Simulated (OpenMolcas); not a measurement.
# Rh⁴⁺ among point charges: CASSCF and CASPT2 levels and susceptibility

How does a field of 4 point charges split the states of Rh⁴⁺, and what χT follows?

Program: OpenMolcas 26.06. Level of theory: state-averaged CASSCF and CASPT2, spin-orbit coupling by RASSI with atomic mean-field integrals. These are calculated values, not measurements, unless marked.

### 1 What is computed

```
Species                           : Rh⁴⁺ (rhodium, Z = 45, 41 electrons)
Basis                             : ANO-RCC-VTZP [7s6p4d2f1g], 68 functions
Scalar Hamiltonian                : DKH2, point nucleus
Inactive shells                   : 1s 2s 2p 3s 3p 3d 4s 4p
Active space                      : 5 electrons in 5 orbitals (4d)
Some configurations of this space : 4d⁵
Orbitals                          : optimised for each spin and parity, averaged over all roots
```

Outer shells as boxes (Hund's rule):

4d5
```
4d [↑ ][↑ ][↑ ][↑ ][↑ ]
```

The ion sits among 4 point charges of -2 e arranged as a tetrahedron (Td), 2.05 Å from the ion.

Each step is its own input file, run in one work folder so that later steps find the files of earlier ones. Labels, J, g values, rates, χT and fits are worked out afterwards by a script from the matrices that RASSI stores.

### 2 Basis and integrals

The input, a.inp:

```
&GATEWAY
Coord
1

Rh 0.0 0.0 0.0
Basis=ANO-RCC-VTZP
Group=NoSym
NoMove
AngMom=0.0 0.0 0.0
AMFI
XField
4 Angstrom 0
1.183568 1.183568 1.183568 -2.000000
1.183568 -1.183568 -1.183568 -2.000000
-1.183568 1.183568 -1.183568 -2.000000
-1.183568 -1.183568 1.183568 -2.000000
&SEWARD
```

Run with:

```console
OMP_NUM_THREADS=1 MOLCAS_MEM=1689 MOLCAS_PROJECT=a pymolcas a.inp > a.log
```

Standard output:

```text
Basis set label: RH.ANO-RCC...7S6P4D2F1G.

      Electronic valence basis set:
      ------------------
      Associated Effective Charge  45.000000 au
      Associated Actual Charge     45.000000 au
      Nuclear Model: Point charge

      Shell  nPrim  nBasis  Cartesian Spherical Contaminant
         s      21       7        X
         p      18       6        X
         d      13       4                 X
         f       6       2                 X
         g       4       1                 X
                  Relativistic Douglas-Kroll-Hess integrals:
                    - DKH order of Hamiltonian: 2
                    - DKH order of Properties : 0
                  Atomic mean-field integrals
```

### 3 CASSCF: sextets, 1 root

The input, a.inp:

```
&RASSCF
FileOrb=start.orb
Symmetry=1
Spin=6
nActEl=5 0 0
Inactive=18
Ras2=5
CIRoot=1 1 1
SDav=1
CIMx=300
Iter=120 100
PrWF=0.3
OrbListing=Nothing
MaxOrb=0
>>> COPY $Project.JobIph JOB001
```

start.orb holds the contracted functions of the basis, ordered by shell, or the orbitals of the step before.

Standard output:

```text
Wave function specifications:
      -----------------------------

      Number of closed shell electrons          36
      Number of electrons in active shells       5
      Max number of holes in RAS1 space          0
      Max nr of electrons in RAS3 space          0
      Number of inactive orbitals               18
      Number of active orbitals                  5
      Number of secondary orbitals              45
      Spin quantum number                      2.5
      State symmetry                             1
Orbital specifications:
      -----------------------

      Symmetry species                           1
                                                 a
      Frozen orbitals                            0
      Inactive orbitals                         18
      Active orbitals                            5
      RAS1 orbitals                              0
      RAS2 orbitals                              5
      RAS3 orbitals                              0
      Secondary orbitals                        45
      Deleted orbitals                           0
      Number of basis functions                 68
      Number of CSFs                             1
      Number of root(s) required                 1
      Iter CI   SX   CI       RASSCF       Energy    max ROT     max BLB   max BLB  Level Ln srch  Step   QN
          iter iter root      energy       change     param      element    value   shift minimum  type update
 Nr of preliminary CI iterations:   1
      Total energies have been shifted. Add                -4000.00 au
        1   1   10    1  -784.70224940    0.00E+00   2.14E-01*  19  36 1  4.47E-01*  0.00   0.00    SX    NO
        2   1   11    1  -785.22437628   -5.22E-01* -3.27E-02   15  26 1 -1.71E-01*  0.00   0.00    SX    NO
        3   1   10    1  -785.25002295   -2.56E-02*  9.78E-03   10  41 1  3.95E-02*  0.00   0.00    SX    NO
        4   1   10    1  -785.25200661   -1.98E-03*  4.85E-03   15  26 1 -1.86E-02*  0.00   0.00    SX    NO
        5   1    9    1  -785.25232505   -3.18E-04*  1.63E-03   18  32 1 -7.23E-03*  0.00   0.70    QN   YES
        6   1    7    1  -785.25239540   -7.03E-05*  2.26E-05   14  45 1  1.02E-04*  0.00   1.01    QN   YES
        7   1    6    1  -785.25239541   -1.68E-08* -4.82E-06   15  26 1 -1.42E-05   0.00   1.02    QN   YES
        8   1    4    1  -785.25239541   -3.82E-10   8.35E-07   18  19 1  1.67E-06   0.00   1.01    QN   YES
      Convergence after  8 iterations
        9   1    4    1  -785.25239541   -6.37E-12   8.35E-07   18  19 1  3.33E-07   0.00   1.01    QN   YES
      Natural orbitals and occupation numbers for root  1
      sym 1:   1.000000   1.000000   1.000000   1.000000   1.000000
::    RASSCF root number  1 Total energy:  -4785.25239541
```

### 4 Reference wave functions, quartets, 24 roots

The input, a.inp:

```
&RASSCF
FileOrb=start.orb
Symmetry=1
Spin=4
nActEl=5 0 0
Inactive=18
Ras2=5
CIRoot=24 24 1
SDav=24
CIMx=300
Iter=120 100
PrWF=0.3
OrbListing=Nothing
MaxOrb=0
>>> COPY $Project.JobIph JOB002
```

Standard output, cut to the lines that bear on the results:

```text
[...]
      Number of active orbitals                  5
[...]
      Spin quantum number                      1.5
[...]
      Active orbitals                            5
[...]
      Number of CSFs                            24
      Number of root(s) required                24
[...]
      Convergence after  7 iterations
[...]
      Natural orbitals and occupation numbers for root  1
      sym 1:   0.567612   0.857901   1.142228   0.986024   1.446235
      Natural orbitals and occupation numbers for root  2
      sym 1:   0.578270   0.844572   0.988614   1.154004   1.434540
      Natural orbitals and occupation numbers for root  3
      sym 1:   0.444385   1.026529   0.982327   1.557084   0.989674
::    RASSCF root number  1 Total energy:  -4785.11688664
::    RASSCF root number  2 Total energy:  -4785.11688664
::    RASSCF root number  3 Total energy:  -4785.11688664
[...]
::    RASSCF root number 21 Total energy:  -4785.02160357
::    RASSCF root number 22 Total energy:  -4785.02068330
::    RASSCF root number 23 Total energy:  -4785.02068330
::    RASSCF root number 24 Total energy:  -4785.02068330
```

### 5 Reference wave functions, doublets, 75 roots

The input, a.inp:

```
&RASSCF
FileOrb=start.orb
Symmetry=1
Spin=2
nActEl=5 0 0
Inactive=18
Ras2=5
CIRoot=75 75 1
SDav=75
CIMx=300
Iter=120 100
PrWF=0.3
OrbListing=Nothing
MaxOrb=0
>>> COPY $Project.JobIph JOB003
```

Run with:

```console
OMP_NUM_THREADS=1 MOLCAS_MEM=1689 MOLCAS_PROJECT=a pymolcas a.inp > a.log
```

Standard output, cut to the lines that bear on the results:

```text
[...]
      Number of active orbitals                  5
[...]
      Spin quantum number                      0.5
[...]
      Active orbitals                            5
[...]
      Number of CSFs                            75
      Number of root(s) required                75
[...]
      Convergence after  7 iterations
[...]
      Natural orbitals and occupation numbers for root  1
      sym 1:   0.597954   1.411971   0.580183   0.980209   1.429684
      Natural orbitals and occupation numbers for root  2
      sym 1:   0.598881   1.410448   0.979133   0.580950   1.430589
      Natural orbitals and occupation numbers for root  3
      sym 1:   0.621921   1.448200   0.936846   0.626037   1.366997
::    RASSCF root number  1 Total energy:  -4785.05743426
::    RASSCF root number  2 Total energy:  -4785.05743426
::    RASSCF root number  3 Total energy:  -4785.05743426
[...]
::    RASSCF root number 27 Total energy:  -4785.00890265
::    RASSCF root number 28 Total energy:  -4785.00890265
::    RASSCF root number 29 Total energy:  -4785.00819244
::    RASSCF root number 30 Total energy:  -4785.00819244
```

### 6 State interaction with spin-orbit coupling

The input, a.inp:

```
&RASSI
NrOfJobIphs=3 1 24 75
1
1 2 3 4 5 6 7 8 9 10 11 12 13 14 15 16 17 18 19 20 21 22 23 24
1 2 3 4 5 6 7 8 9 10 11 12 13 14 15 16 17 18 19 20 21 22 23 24 25 26 27
28 29 30 31 32 33 34 35 36 37 38 39 40 41 42 43 44 45 46 47 48 49 50 51
52 53 54 55 56 57 58 59 60 61 62 63 64 65 66 67 68 69 70 71 72 73 74 75
IphNames
JOB001
JOB002
JOB003
EJob
SpinOrbit
DIPRint=1.0
SOCoupling=1000.0
Subsets=2
Property=9
'ANGMOM' 1 'ANGMOM' 2 'ANGMOM' 3 'MLTPL  1' 1 'MLTPL  1' 2 'MLTPL  1' 3
'AMFI' 1 'AMFI' 2 'AMFI' 3
SOProperty=3
'ANGMOM' 1 'ANGMOM' 2 'ANGMOM' 3
```

Standard output, cut to the lines that bear on the results:

```text
SPIN-FREE ENERGIES:
  (Shifted by EMIN (a.u.) =      -4785.2523954141)
 SF State       Relative EMIN(au)   Rel lowest level(eV)    D:o, cm**(-1)      L_eff
     1             0.0000000000        0.0000000000              0.0000         0.0
     2             0.1355087721        3.6873815367          29740.7378         3.8
     3             0.1355087721        3.6873815367          29740.7378         3.8
     4             0.1355087721        3.6873815367          29740.7378         3.8
     5             0.1384531549        3.7675022740          30386.9551         4.0
     6             0.1384531549        3.7675022740          30386.9551         4.0
     7             0.1384531549        3.7675022740          30386.9551         4.0
     8             0.1384855597        3.7683840534          30394.0672         4.0
     9             0.1387835961        3.7764940373          30459.4786         4.0
    10             0.1387835961        3.7764940373          30459.4786         4.0
[...]
Eigenvalues of complex Hamiltonian:
   -----------------------------------
  (Shifted by EMIN (a.u.) =      -4785.2523954141)
 SO State       Relative EMIN(au)   Rel lowest level(eV)    D:o, cm**(-1)     J-value
     1            -0.0014945608        0.0000000000              0.0000         2.1
     2            -0.0014945608        0.0000000000              0.0000         2.0
     3            -0.0014945608        0.0000000000              0.0000         2.2
     4            -0.0014945608        0.0000000000              0.0000         1.6
     5            -0.0014944947        0.0000017987              0.0145         2.0
     6            -0.0014944947        0.0000017987              0.0145         2.0
     7             0.1325477184        3.6474762322          29418.8798         3.0
     8             0.1325477184        3.6474762322          29418.8798         2.2
     9             0.1325477184        3.6474762322          29418.8798         2.3
    10             0.1325477184        3.6474762322          29418.8798         2.8
    11             0.1336675539        3.6779485098          29664.6553         3.0
[...]
```

These steps took 22 s in all on 1 thread of Intel Xeon 6975P-C (Granite Rapids), shared host.

States without spin-orbit coupling:

```
state  degeneracy  E (cm-1)  free-ion L (%)
  6A1           1         0         S (100)
  4T1           3     29741          G (90)
  4T2           3     30387          G (99)
  4A1           1     30394         G (100)
   4E           2     30459         G (100)
  4T1           3     36235          P (90)
  4T2           3     37267          D (98)
   4E           2     37411         D (100)
  2T2           3     42789          I (90)
  2A2           1     43173          I (94)
  2T1           3     43208          I (95)
  2T2           3     43453          I (97)
   2E           2     43596          I (99)
  2A1           1     43634         I (100)
  2T2           3     48164          D (64)
   2E           2     49351          D (92)
  4A2           1     50488         F (100)
  2T1           3     50587          F (91)
  4T1           3     50653         F (100)
  4T2           3     50855          F (98)
  2A2           1     51144          F (94)
  2T2           3     51488          F (54)
  2T1           3     53440          H (83)
   2E           2     53596          H (55)
```

With spin-orbit coupling:

| E (cm-1) | Degeneracy | Label | 2S+1 | g |
| --- | --- | --- | --- | --- |
| 0.0 | 6 |  | 6 |  |
| 29419 | 4 | Γ8 | 4 |  |
| 29665 | 2 | Γ6 | 4 | 2.14 2.14 2.14 |
| 29679 | 2 | Γ7 | 4 | 2.40 2.40 2.40 |
| 29736 | 4 | Γ8 | 4 |  |
| 30215 | 2 | Γ7 | 4 | 1.43 1.43 1.43 |
| 30259 | 4 | Γ8 | 4 |  |
| 30284 | 2 | Γ6 | 4 | 1.55 1.55 1.55 |
| 30352 | 4 | Γ8 | 4 |  |
| 30424 | 4 | Γ8 | 4 |  |
| 30491 | 2 | Γ7 | 4 | 1.15 1.15 1.15 |
| 30513 | 2 | Γ6 | 4 | 3.29 3.29 3.29 |
| 30621 | 4 | Γ8 | 4 |  |
| 34309 | 2 | Γ7 | 4 | 2.39 2.39 2.39 |
| 34407 | 4 | Γ8 | 4 |  |
| 34881 | 4 | Γ8 | 4 |  |
| 35723 | 2 | Γ6 | 4 | 2.03 2.03 2.03 |
| 36808 | 2 | Γ7 | 4 | 4.25 4.25 4.25 |
| 37240 | 4 | Γ8 | 4 |  |
| 37483 | 2 | Γ6 | 4 | 3.23 3.23 3.23 |
| 38282 | 2 | Γ6 | 4 | 0.57 0.57 0.57 |
| 38787 | 4 | Γ8 | 4 |  |
| 38870 | 2 | Γ7 | 4 | 2.46 2.46 2.46 |
| 39014 | 4 | Γ8 | 4 |  |

The table of states holds 24 of 43 computed; the rest, higher up, is left out. Principal g values are given for doublets only; a zero marks a field direction without first-order Zeeman splitting.

Powder χT (cm³ K/mol): 4.37 at 2 K, 4.37 at 5 K, 4.37 at 10 K, 4.37 at 20 K, 4.37 at 50 K, 4.37 at 100 K, 4.37 at 150 K, 4.37 at 200 K, 4.37 at 250 K, 4.37 at 300 K.

A ligand-field fit to the states below 45000 cm-1 gives 10Dq = -2184 cm-1, B = 1002 cm-1 and C = 4078 cm-1 (C/B = 4.07), with a deviation of 26 cm-1.

Orbitals of the lowest block (energies include the constant potential of the surroundings):

```
shell     space  energy (hartree)  mean occupation  ⟨r²⟩ (bohr²)
   1s  inactive         -857.3965            2.000       0.00140
   2s  inactive         -127.2969            2.000        0.0236
   2p  inactive         -113.9044            6.000        0.0187
   3s  inactive          -23.9987            2.000         0.172
   3p  inactive          -19.4674            6.000         0.175
   3d  inactive          -12.2018           10.000         0.162
   4s  inactive           -3.5838            2.000          1.07
   4p  inactive           -2.1672            6.000          1.27
   4d      RAS2                              5.000          1.98
```

(Part 1 of 2 ends here.)
